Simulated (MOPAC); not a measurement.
# C13H9N (SMILES c1ccc2c(c1)cnc1ccccc12) at PM6-DH+

Aim: the adiabatic ionisation energy of C13H9N at PM6-DH+, from 2 runs. 

The calculation is run with MOPAC 23.2.5.

12 further runs of the same task are left out: 12 set aside as unsound or not needed.

**Measured values to compare with.**

From CRC Handbook of Chemistry and Physics, for the gas at 298.15 K: heat of formation 57.5 kcal/mol.

How close the calculation comes is told below.

## (1) Starting point

C13H9N: 23 atoms, total charge 0, spin state singlet. SMILES: `c1ccc2c(c1)cnc1ccccc12`. All atoms were displaced at random from a relaxed shape. The run starts from this shape.

Some bond lengths: C1–C2 1.415 Å, C2–C3 1.379 Å, C3–C4 1.410 Å, C4–C5 1.417 Å, C1–C6 1.355 Å, C5–C6 1.420 Å, C5–C7 1.432 Å, C7–N8 1.259 Å, N8–C9 1.368 Å, C9–C10 1.416 Å, C10–C11 1.373 Å, C11–C12 1.401 Å, C12–C13 1.373 Å, C4–C14 1.445 Å, C9–C14 1.403 Å, C13–C14 1.419 Å. Some angles: C1–C2–C3 120.1°, C2–C1–C6 121.2°, C2–C3–C4 120.1°, C3–C4–C5 119.0°, C3–C4–C14 124.3°, C5–C4–C14 116.7°, C4–C5–C6 120.0°, C4–C5–C7 118.4°, C6–C5–C7 121.6°, C1–C6–C5 119.5°.

## (2) A geometry optimisation at PM6-DH+

Input file mol.mop:

```
PM6-DH+ EF BONDS CYCLES=300 DISP MULLIK GNORM=0.02 AUX(PRECISION=6) THREADS=1
job C13H9N
c1ccc2c(c1)cnc1ccccc12
C -3.405493 1 -0.118717 1 0.694552 1
C -2.590408 1 -0.894714 1 1.552856 1
C -1.223948 1 -0.924260 1 1.370302 1
C -0.632741 1 -0.177007 1 0.331383 1
C -1.465069 1 0.585029 1 -0.525424 1
C -2.870770 1 0.598519 1 -0.323390 1
C -0.852059 1 1.328137 1 -1.585464 1
N 0.386937 1 1.355630 1 -1.808740 1
C 1.238708 1 0.634306 1 -1.018302 1
C 2.621454 1 0.710667 1 -1.312684 1
C 3.533525 1 0.015870 1 -0.557447 1
C 3.085859 1 -0.772647 1 0.510492 1
C 1.750368 1 -0.855054 1 0.817114 1
C 0.787926 1 -0.128222 1 0.069390 1
H -4.474818 1 -0.121863 1 0.876680 1
H -3.045488 1 -1.439863 1 2.360891 1
H -0.599605 1 -1.485985 1 2.040204 1
H -3.488679 1 1.156309 1 -0.981809 1
H -1.513734 1 1.918796 1 -2.254019 1
H 2.916996 1 1.332386 1 -2.164424 1
H 4.573822 1 0.042305 1 -0.800028 1
H 3.818456 1 -1.314695 1 1.097418 1
H 1.435785 1 -1.472370 1 1.659934 1
```

Command:

```bash
$ mopac mol.mop
```

mol.out:

```text
MOPAC v23.2.5
PM6-DH+ CALCULATION RESULTS

 *  PM6-DH+    - CORRECT DISPERSION AND HYDROGEN BOND TERMS USING PM6-DH+
 *  EF         - USE EF ROUTINE FOR MINIMUM SEARCH
 *  THREADS=1  - MULTI-THREADING NOT USED
 *  CYCLES=    - DO A MAXIMUM OF 300 STEPS
 *  GNORM      - EXIT WHEN GRADIENT NORM DROPS BELOW 0.020
 *  AUX        - OUTPUT AUXILIARY INFORMATION
 *  DISP       - PRINT DISPERSION AND HYDROGEN BOND ENERGIES
 *  BONDS      - FINAL BOND-ORDER MATRIX TO BE PRINTED
 *  MULLIK     - THE MULLIKEN ANALYSIS TO BE PERFORMED
PM6-DH+ EF BONDS CYCLES=300 DISP MULLIK GNORM=0.02 AUX(PRECISION=6) THREADS=1
 job C13H9N
 c1ccc2c(c1)cnc1ccccc12
   ATOM   CHEMICAL          X               Y               Z
  NUMBER   SYMBOL      (ANGSTROMS)     (ANGSTROMS)     (ANGSTROMS)

     1       C         -3.40549300  *  -0.11871700  *   0.69455200  *
     2       C         -2.59040800  *  -0.89471400  *   1.55285600  *
     3       C         -1.22394800  *  -0.92426000  *   1.37030200  *
     4       C         -0.63274100  *  -0.17700700  *   0.33138300  *
     5       C         -1.46506900  *   0.58502900  *  -0.52542400  *
     6       C         -2.87077000  *   0.59851900  *  -0.32339000  *
     7       C         -0.85205900  *   1.32813700  *  -1.58546400  *
     8       N          0.38693700  *   1.35563000  *  -1.80874000  *
     9       C          1.23870800  *   0.63430600  *  -1.01830200  *
    10       C          2.62145400  *   0.71066700  *  -1.31268400  *
[... 9 lines of this table left out ...]
    20       H          2.91699600  *   1.33238600  *  -2.16442400  *
    21       H          4.57382200  *   0.04230500  *  -0.80002800  *
    22       H          3.81845600  *  -1.31469500  *   1.09741800  *
    23       H          1.43578500  *  -1.47237000  *   1.65993400  *

          CARTESIAN COORDINATES

    NO.       ATOM           X           Y           Z

     1         C         -3.4055     -0.1187      0.6946
     2         C         -2.5904     -0.8947      1.5529
     3         C         -1.2239     -0.9243      1.3703
     4         C         -0.6327     -0.1770      0.3314
     5         C         -1.4651      0.5850     -0.5254
     6         C         -2.8708      0.5985     -0.3234
     7         C         -0.8521      1.3281     -1.5855
     8         N          0.3869      1.3556     -1.8087
     9         C          1.2387      0.6343     -1.0183
    10         C          2.6215      0.7107     -1.3127
[... 9 lines of this table left out ...]
    20         H          2.9170      1.3324     -2.1644
    21         H          4.5738      0.0423     -0.8000
    22         H          3.8185     -1.3147      1.0974
    23         H          1.4358     -1.4724      1.6599

 "Third-Generation Hydrogen-Bonding Corrections for Semiempirical QM Methods and Force Fields"

           Empirical Formula: C13 H9 N  =    23 atoms

      MOLECULAR POINT GROUP   :   Cs

      RHF CALCULATION, NO. OF DOUBLY OCCUPIED LEVELS = 33

          Geometry optimization using EF

          DIAGONAL MATRIX USED AS START HESSIAN

 CYCLE:     1 TIME:   0.016 TIME LEFT:  2.00D  GRAD.:   146.808 HEAT:  67.44772
 CYCLE:     2 TIME:   0.023 TIME LEFT:  2.00D  GRAD.:   109.887 HEAT:  64.79650
 CYCLE:     3 TIME:   0.020 TIME LEFT:  2.00D  GRAD.:    51.750 HEAT:  62.58988
 CYCLE:     4 TIME:   0.020 TIME LEFT:  2.00D  GRAD.:    40.816 HEAT:  62.08526
 CYCLE:     5 TIME:   0.008 TIME LEFT:  2.00D  GRAD.:    30.274 HEAT:  61.83957
 CYCLE:     6 TIME:   0.008 TIME LEFT:  2.00D  GRAD.:    33.643 HEAT:  61.75378
 CYCLE:     7 TIME:   0.020 TIME LEFT:  2.00D  GRAD.:    16.809 HEAT:  61.54343
 CYCLE:     8 TIME:   0.016 TIME LEFT:  2.00D  GRAD.:    10.113 HEAT:  61.45354
 CYCLE:     9 TIME:   0.012 TIME LEFT:  2.00D  GRAD.:     9.461 HEAT:  61.41551
 CYCLE:    10 TIME:   0.012 TIME LEFT:  2.00D  GRAD.:     9.891 HEAT:  61.36802
 CYCLE:    11 TIME:   0.008 TIME LEFT:  2.00D  GRAD.:    11.410 HEAT:  61.32306
 CYCLE:    12 TIME:   0.008 TIME LEFT:  2.00D  GRAD.:    15.068 HEAT:  61.29419
 CYCLE:    13 TIME:   0.008 TIME LEFT:  2.00D  GRAD.:    12.288 HEAT:  61.25585
 CYCLE:    14 TIME:   0.016 TIME LEFT:  2.00D  GRAD.:    10.319 HEAT:  61.24655
 CYCLE:    15 TIME:   0.016 TIME LEFT:  2.00D  GRAD.:     5.572 HEAT:  61.21941
 CYCLE:    16 TIME:   0.008 TIME LEFT:  2.00D  GRAD.:     6.984 HEAT:  61.21688
 CYCLE:    17 TIME:   0.008 TIME LEFT:  2.00D  GRAD.:     7.701 HEAT:  61.21235
 CYCLE:    18 TIME:   0.012 TIME LEFT:  2.00D  GRAD.:     5.886 HEAT:  61.20092
 CYCLE:    19 TIME:   0.008 TIME LEFT:  2.00D  GRAD.:     6.715 HEAT:  61.19774
 CYCLE:    20 TIME:   0.008 TIME LEFT:  2.00D  GRAD.:     8.656 HEAT:  61.19745
 CYCLE:    21 TIME:   0.008 TIME LEFT:  2.00D  GRAD.:     6.871 HEAT:  61.18704
 CYCLE:    22 TIME:   0.016 TIME LEFT:  2.00D  GRAD.:     3.835 HEAT:  61.17679
 CYCLE:    23 TIME:   0.008 TIME LEFT:  2.00D  GRAD.:     3.604 HEAT:  61.17262
 CYCLE:    24 TIME:   0.008 TIME LEFT:  2.00D  GRAD.:     2.292 HEAT:  61.16414
 CYCLE:    25 TIME:   0.012 TIME LEFT:  2.00D  GRAD.:     2.575 HEAT:  61.15735
 CYCLE:    26 TIME:   0.008 TIME LEFT:  2.00D  GRAD.:     5.331 HEAT:  61.15708
 CYCLE:    27 TIME:   0.008 TIME LEFT:  2.00D  GRAD.:     2.911 HEAT:  61.14920
 CYCLE:    28 TIME:   0.008 TIME LEFT:  2.00D  GRAD.:     2.663 HEAT:  61.14655
 CYCLE:    29 TIME:   0.008 TIME LEFT:  2.00D  GRAD.:     1.744 HEAT:  61.14351
 CYCLE:    30 TIME:   0.008 TIME LEFT:  2.00D  GRAD.:     1.638 HEAT:  61.14228
 CYCLE:    31 TIME:   0.008 TIME LEFT:  2.00D  GRAD.:     0.736 HEAT:  61.14070
 CYCLE:    32 TIME:   0.012 TIME LEFT:  2.00D  GRAD.:     1.064 HEAT:  61.14026
 CYCLE:    33 TIME:   0.008 TIME LEFT:  2.00D  GRAD.:     0.415 HEAT:  61.13991
 CYCLE:    34 TIME:   0.008 TIME LEFT:  2.00D  GRAD.:     0.318 HEAT:  61.13983
 CYCLE:    35 TIME:   0.008 TIME LEFT:  2.00D  GRAD.:     0.234 HEAT:  61.13973
 CYCLE:    36 TIME:   0.008 TIME LEFT:  2.00D  GRAD.:     0.157 HEAT:  61.13966
 CYCLE:    37 TIME:   0.012 TIME LEFT:  2.00D  GRAD.:     0.105 HEAT:  61.13963
 CYCLE:    38 TIME:   0.008 TIME LEFT:  2.00D  GRAD.:     0.107 HEAT:  61.13961
 CYCLE:    39 TIME:   0.008 TIME LEFT:  2.00D  GRAD.:     0.073 HEAT:  61.13961
 CYCLE:    40 TIME:   0.008 TIME LEFT:  2.00D  GRAD.:     0.063 HEAT:  61.13960
 CYCLE:    41 TIME:   0.008 TIME LEFT:  2.00D  GRAD.:     0.060 HEAT:  61.13959
 CYCLE:    42 TIME:   0.008 TIME LEFT:  2.00D  GRAD.:     0.073 HEAT:  61.13958
 CYCLE:    43 TIME:   0.008 TIME LEFT:  2.00D  GRAD.:     0.052 HEAT:  61.13957
 CYCLE:    44 TIME:   0.012 TIME LEFT:  2.00D  GRAD.:     0.139 HEAT:  61.13955
 CYCLE:    45 TIME:   0.008 TIME LEFT:  2.00D  GRAD.:     0.057 HEAT:  61.13954
 CYCLE:    46 TIME:   0.008 TIME LEFT:  2.00D  GRAD.:     0.047 HEAT:  61.13954
 CYCLE:    47 TIME:   0.008 TIME LEFT:  2.00D  GRAD.:     0.050 HEAT:  61.13951
 CYCLE:    48 TIME:   0.008 TIME LEFT:  2.00D  GRAD.:     0.047 HEAT:  61.13948
 CYCLE:    49 TIME:   0.008 TIME LEFT:  2.00D  GRAD.:     0.035 HEAT:  61.13946
 CYCLE:    50 TIME:   0.008 TIME LEFT:  2.00D  GRAD.:     0.039 HEAT:  61.13942
 CYCLE:    51 TIME:   0.008 TIME LEFT:  2.00D  GRAD.:     0.034 HEAT:  61.13944
 CYCLE:    52 TIME:   0.012 TIME LEFT:  2.00D  GRAD.:     0.025 HEAT:  61.13942
 CYCLE:    53 TIME:   0.008 TIME LEFT:  2.00D  GRAD.:     0.023 HEAT:  61.13942
 CYCLE:    54 TIME:   0.008 TIME LEFT:  2.00D  GRAD.:     0.166 HEAT:  61.13943
 CYCLE:    55 TIME:   0.008 TIME LEFT:  2.00D  GRAD.:     0.088 HEAT:  61.13938
 CYCLE:    56 TIME:   0.008 TIME LEFT:  2.00D  GRAD.:     0.073 HEAT:  61.13940
 CYCLE:    57 TIME:   0.012 TIME LEFT:  2.00D  GRAD.:     0.024 HEAT:  61.13938
 CYCLE:    58 TIME:   0.008 TIME LEFT:  2.00D  GRAD.:     0.015 HEAT:  61.13938

     GRADIENT =  0.01488 IS LESS THAN CUTOFF =  0.02000

 -------------------------------------------------------------------------------
 PM6-DH+ EF BONDS CYCLES=300 DISP MULLIK GNORM=0.02 AUX(PRECISION=6) THREADS=1
 job C13H9N
 c1ccc2c(c1)cnc1ccccc12

     GEOMETRY OPTIMISED USING EIGENVECTOR FOLLOWING (EF).
     SCF FIELD WAS ACHIEVED

                              PM6-DH+ CALCULATION

          FINAL HEAT OF FORMATION =         61.13938 KCAL/MOL =     255.80718 KJ/MOL

          TOTAL ENERGY            =     -43643.35023 KCAL/MOL = ELECTRONIC ENERGY + CORE-CORE REPULSION
          ENERGY OF ATOMS         =      43708.16336 KCAL/MOL
                              SUM =         64.81314 KCAL/MOL
          DISPERSION ENERGY       =         -3.67375 KCAL/MOL
                              SUM =         61.13938 KCAL/MOL = FINAL HEAT OF FORMATION

          TOTAL ENERGY            =      -1892.55479 EV
          ELECTRONIC ENERGY       =     -11269.43757 EV
          CORE-CORE REPULSION     =       9376.88278 EV
          COSMO AREA              =        206.42 SQUARE ANGSTROMS
          COSMO VOLUME            =        215.91 CUBIC ANGSTROMS

          GRADIENT NORM           =          0.01488          =       0.00310 PER ATOM
          IONIZATION POTENTIAL    =          9.110398 EV
          HOMO LUMO ENERGIES (EV) =         -9.110 -0.811
          NO. OF FILLED LEVELS    =         33
          MOLECULAR WEIGHT        =        179.2208         POINT GROUP:  Cs

          MOLECULAR DIMENSIONS (Angstroms)

            Atom       Atom       Distance
            H    21    H    15     9.26808
            H    19    H    17     5.58804
            H    23    H    20     0.01156

          SCF CALCULATIONS        =         68

          WALL-CLOCK TIME         =      0.598 SECONDS
          COMPUTATION TIME        =      0.592 SECONDS

   ATOM   CHEMICAL          X               Y               Z
  NUMBER   SYMBOL      (ANGSTROMS)     (ANGSTROMS)     (ANGSTROMS)

     1       C         -3.42557483  *  -0.14659561  *   0.72782977  *
     2       C         -2.57940360  *  -0.90300181  *   1.57239983  *
     3       C         -1.21281214  *  -0.91309952  *   1.37005243  *
     4       C         -0.63799309  *  -0.16341322  *   0.31041701  *
     5       C         -1.48900029  *   0.59047209  *  -0.53071582  *
     6       C         -2.88805358  *   0.58998036  *  -0.31026775  *
     7       C         -0.88935714  *   1.35737758  *  -1.61533424  *
     8       N          0.39888216  *   1.39256530  *  -1.85927207  *
     9       C          1.26658673  *   0.64843627  *  -1.03263017  *
    10       C          2.65716938  *   0.70762736  *  -1.32282127  *
[... 9 lines of this table left out ...]
    20       H          2.99088108  *   1.31980685  *  -2.16256909  *
    21       H          4.61619822  *   0.03251175  *  -0.75585665  *
    22       H          3.80516303  *  -1.34299413  *   1.13700452  *
    23       H          1.38211507  *  -1.46108587  *   1.66423530  *

                             CARTESIAN COORDINATES

   1    C       -3.425574830    -0.146595607     0.727829767
   2    C       -2.579403605    -0.903001812     1.572399831
   3    C       -1.212812141    -0.913099524     1.370052428
   4    C       -0.637993093    -0.163413224     0.310417013
   5    C       -1.489000289     0.590472093    -0.530715818
   6    C       -2.888053581     0.589980363    -0.310267749
   7    C       -0.889357143     1.357377582    -1.615334245
   8    N        0.398882161     1.392565301    -1.859272074
   9    C        1.266586733     0.648436268    -1.032630175
  10    C        2.657169379     0.707627360    -1.322821270
[... 9 lines of this table left out ...]
  20    H        2.990881076     1.319806853    -2.162569094
  21    H        4.616198224     0.032511747    -0.755856646
  22    H        3.805163030    -1.342994127     1.137004521
  23    H        1.382115072    -1.461085875     1.664235296

           Empirical Formula: C13 H9 N  =    23 atoms

      MOLECULAR POINT GROUP   :   Cs

                  EIGENVALUES
 -31.88731 -30.03955 -29.74736 -27.30824 -26.61717 -25.94340 -25.26124 -22.61669
 -22.50505 -22.09475 -20.50789 -18.78840 -18.44947 -16.76089 -16.68000 -16.22480
 -15.04142 -14.94809 -14.87346 -14.72818 -14.50809 -14.19792 -13.20408 -13.14986
 -12.75863 -12.44993 -12.33904 -12.03467 -10.75946 -10.25984 -10.14238  -9.25587
  -9.11040  -0.81111  -0.63006   0.18534   0.60805   1.36250   2.17192   2.87180
   3.06589   3.45045   3.65573   3.88012   4.19969   4.31367   4.49607   4.54283
   4.64708   4.70207   4.77724   4.91910   5.03414   5.27807   5.28656   5.41615
   5.48964   5.68356   5.79100   5.80946   5.91470   6.01958   6.05022   6.09336
   6.28605

              NET ATOMIC CHARGES AND DIPOLE CONTRIBUTIONS

  ATOM NO.   TYPE          CHARGE      No. of ELECS.   s-Pop       p-Pop
    1          C          -0.167716        4.1677     1.10613     3.06159
    2          C          -0.101688        4.1017     1.10703     2.99466
    3          C          -0.188540        4.1885     1.10789     3.08065
    4          C           0.070730        3.9293     1.08811     2.84116
    5          C          -0.111264        4.1113     1.09699     3.01427
    6          C          -0.108836        4.1088     1.10625     3.00259
    7          C           0.038163        3.9618     1.12007     2.84176
    8          N          -0.305808        5.3058     1.70742     3.59839
    9          C           0.129381        3.8706     1.08645     2.78417
   10          C          -0.152073        4.1521     1.11102     3.04106
[... 9 lines of this table left out ...]
   20          H           0.172472        0.8275     0.82753
   21          H           0.150060        0.8499     0.84994
   22          H           0.150048        0.8500     0.84995
   23          H           0.149250        0.8508     0.85075
 DIPOLE           X         Y         Z       TOTAL
 POINT-CHG.    -0.672    -0.809     1.149     1.558
 HYBRID        -0.398    -0.462     0.657     0.897
 SUM           -1.071    -1.271     1.806     2.454

          ATOMIC ORBITAL ELECTRON POPULATIONS

     Atom    s        px        py        pz
    1  C   1.10613   1.06667   1.00128   0.99364
    2  C   1.10703   0.98347   0.99203   1.01916
    3  C   1.10789   1.01445   1.03654   1.02967
    4  C   1.08811   0.94262   0.94736   0.95118
    5  C   1.09699   0.98132   1.02527   1.00768
    6  C   1.10625   0.99314   1.00117   1.00828
    7  C   1.12007   0.94086   0.94329   0.95761
    8  N   1.70742   1.09478   1.21387   1.28975
    9  C   1.08645   0.94065   0.92754   0.91598
   10  C   1.11102   0.97405   1.02131   1.04569
   11  C   1.10662   1.06265   0.97974   0.97950
   12  C   1.10593   1.01398   1.01855   1.01534
   13  C   1.10468   0.97935   1.01220   1.03235
   14  C   1.09504   0.96583   1.01959   1.00667
   15  H   0.84734
   16  H   0.85286
   17  H   0.84312
   18  H   0.85035
   19  H   0.83246
   20  H   0.82753
   21  H   0.84994
   22  H   0.84995
   23  H   0.85075

          BONDING CONTRIBUTION OF EACH M.O.

  1.6179  1.8794  1.8707  1.8748  1.8485  1.8740  1.9028  1.8582  1.9424  1.9170
  1.9352  1.9164  1.9995  1.9304  2.0051  1.9413  2.0270  2.0142  1.9811  2.0192
  2.0362  1.9861  1.9998  1.9399  2.0446  1.9666  1.9279  2.0589  2.0103  1.9941
  1.1234  1.9878  2.0148 -1.9850 -1.9954 -1.9893 -1.9893 -2.0067 -1.9898 -1.9989
 -1.9527 -1.9362 -2.0166 -1.9971 -2.0187 -1.9901 -2.0106 -1.9503 -1.9580 -1.9873
 -1.9679 -2.0111 -1.9906 -1.9616 -1.9981 -1.9734 -2.0108 -1.9709 -1.9848 -1.9800
 -1.9621 -1.9651 -1.9709 -1.9713 -1.9547

            (VALENCIES)   BOND ORDERS

     1  C     (3.973)     6  C 1.562     2  C 1.320    15  H 0.962     4  C 0.088     7  C 0.013

     2  C     (3.972)     3  C 1.561     1  C 1.320    16  H 0.964     5  C 0.088    14  C 0.013     8  N 0.012

     3  C     (3.971)     2  C 1.561     4  C 1.296    17  H 0.958     6  C 0.108     9  C 0.014

     4  C     (3.984)     5  C 1.395     3  C 1.296    14  C 1.113     1  C 0.088     8  N 0.042    12  C 0.013

     5  C     (3.987)     4  C 1.395     6  C 1.297     7  C 1.099     2  C 0.088     9  C 0.038     8  N 0.023
                         13  C 0.015

     6  C     (3.972)     1  C 1.562     5  C 1.297    18  H 0.962     3  C 0.108     8  N 0.021

     7  C     (3.941)     8  N 1.749     5  C 1.099    19  H 0.946    14  C 0.058    10  C 0.034    12  C 0.018
                          1  C 0.013

     8  N     (3.018)     7  C 1.749     9  C 1.128     4  C 0.042     5  C 0.023     6  C 0.021    14  C 0.015
                          2  C 0.012    11  C 0.012

     9  C     (3.969)    14  C 1.373    10  C 1.279     8  N 1.128    12  C 0.086     5  C 0.038    19  H 0.015
                          3  C 0.014

    10  C     (3.967)    11  C 1.568     9  C 1.279    20  H 0.955    13  C 0.106     7  C 0.034

    11  C     (3.973)    10  C 1.568    12  C 1.315    21  H 0.963    14  C 0.087     8  N 0.012

    12  C     (3.974)    13  C 1.564    11  C 1.315    22  H 0.963     9  C 0.086     7  C 0.018     4  C 0.013

    13  C     (3.973)    12  C 1.564    14  C 1.296    23  H 0.960    10  C 0.106     5  C 0.015

    14  C     (3.988)     9  C 1.373    13  C 1.296     4  C 1.113    11  C 0.087     7  C 0.058     8  N 0.015
                          2  C 0.013

    15  H     (0.977)     1  C 0.962

    16  H     (0.978)     2  C 0.964

    17  H     (0.975)     3  C 0.958

    18  H     (0.978)     6  C 0.962

    19  H     (0.972)     7  C 0.946     9  C 0.015

    20  H     (0.970)    10  C 0.955

    21  H     (0.977)    11  C 0.963

    22  H     (0.977)    12  C 0.963

    23  H     (0.978)    13  C 0.960

           MULLIKEN POPULATION ANALYSIS

        MULLIKEN POPULATIONS AND CHARGES

      NO.  ATOM   POPULATION      CHARGE
        1    C     4.216893     -0.216893
        2    C     4.145884     -0.145884
        3    C     4.237434     -0.237434
        4    C     3.923933      0.076067
        5    C     4.125751     -0.125751
        6    C     4.150093     -0.150093
        7    C     3.962463      0.037537
        8    N     5.385876     -0.385876
        9    C     3.838760      0.161240
       10    C     4.199292     -0.199292
[... 9 lines of this table left out ...]
       20    H     0.774520      0.225480
       21    H     0.802386      0.197614
       22    H     0.802390      0.197610
       23    H     0.804528      0.195472

          Chemical-Potential Equalization

          Energy                    =  -4.0612890325191167   kcal/mol
          Pot(1)                    =   0.0808552777886712   eV
          Dipole correction(1)      =  -0.0069884698741769   au

 *                    *
 * JOB ENDED NORMALLY *
 *                    *

 TOTAL JOB TIME:             0.61 SECONDS

 == MOPAC DONE ==
```

It took 0.62 s on 1 thread of Arm Neoverse N1, shared host.

Steps, from the record of the run:

```
step  energy from the first frame kept (eV)  largest force (eV/Å)
   0                                 0.0000                3.8424
   3                                -0.2325                1.0745
   6                                -0.2560                0.3908
   9                                -0.2636                0.1523
  12                                -0.2685                0.2005
  15                                -0.2702                0.1142
  18                                -0.2710                0.1596
  21                                -0.2719                0.0781
  24                                -0.2728                0.0489
  27                                -0.2732                0.0484
  30                                -0.2735                0.0117
  33                                -0.2735                0.0049
  36                                -0.2735                0.0018
  39                                -0.2735                0.0011
  42                                -0.2735                0.0008
  45                                -0.2735                0.0008
  48                                -0.2736                0.0005
  51                                -0.2736                0.0005
  54                                -0.2736                0.0015
  57                                -0.2736                0.0003
```

After the run. Some bond lengths: C1–C2 1.415 Å, C2–C3 1.382 Å, C3–C4 1.420 Å, C4–C5 1.414 Å, C1–C6 1.382 Å, C5–C6 1.416 Å, C5–C7 1.457 Å, C7–N8 1.312 Å, N8–C9 1.411 Å, C9–C10 1.422 Å, C10–C11 1.380 Å, C11–C12 1.415 Å, C12–C13 1.382 Å, C4–C14 1.455 Å, C9–C14 1.419 Å, C13–C14 1.418 Å. Some angles: C1–C2–C3 120.5°, C2–C1–C6 120.1°, C2–C3–C4 120.4°, C3–C4–C5 118.8°, C3–C4–C14 122.8°, C5–C4–C14 118.4°, C4–C5–C6 120.1°, C4–C5–C7 118.4°, C6–C5–C7 121.5°, C1–C6–C5 120.1°.

(Continued in part 2 of 2.)
